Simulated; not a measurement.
Crystal: Si2Ru.

```
Ru Si
1.0
     0.00000    2.84129    2.84129
     2.84129    0.00000    2.84129
     2.84129    2.84129    0.00000
Ru Si
1 2
Cartesian
  0.0000 0.0000 0.0000
  4.2619 4.2619 4.2619
  1.4206 1.4206 1.4206
```

The cell comes from a database or a generator and needn't be the stable form of this composition.

| Quantity | Value |
| --- | --- |
| Program | unnamed code |
| Task | relaxation of cell and atoms |
| Functional | RPBE |
| Dispersion | D4 |
| Potentials or basis | built-in PAW |
| Cutoff | 420 eV (not typed: the program's choice for these potentials) |
| k mesh | 8 × 8 × 8 |
| Occupations | fermi-dirac, width 0.05 eV |
| Spin | no spin polarisation |

At the start: volume 15.29 Å³/atom.

Task: Where does the relaxation end?

Result: It ends after 4 steps and the volume is 14.62 Å³/atom (-4.4 %); space group Fm-3m (No. 225, to 0.05 Å).

Step by step:
```csv
step,energy change (eV),largest force (eV/Å),volume (Å³)
1,0.0000,0.0000,45.88
2,-0.0511,0.0000,43.77
3,-0.0512,0.0000,43.87
4,-0.0505,0.0000,43.87
```

Final structure:
```
CELL_PARAMETERS angstrom
0.00000 2.79938 2.79938
2.79938 0.00000 2.79938
2.79938 2.79938 0.00000
ATOMIC_POSITIONS crystal
Ru 0.00000 0.00000 0.00000
Si 0.75000 0.75000 0.75000
Si 0.25000 0.25000 0.25000
```

Caveat: the plane-wave basis is chosen anew once the cell has moved, so the energies of steps on either side of that aren't comparable; pairwise dispersion overbinds metals, which lowers pressure and volume; the PAW data sets come from PBE, with cores solved anew for the run's functional, which leaves a small shift of forces and pressure.

Time and hardware: the RPBE+D4 cell relaxation behind this (3 atoms in its input) needed 4.2 s of wall time on 2 threads of Arm Neoverse V1, with a peak memory of 0.32 GiB. The command was `dft run input.yaml --threads 2 --pin off --max-ram 5632MiB --backend cpu --events-out ev --progress --plain --runs-dir out`. The host was shared, so the time is rough. The program was a development build.
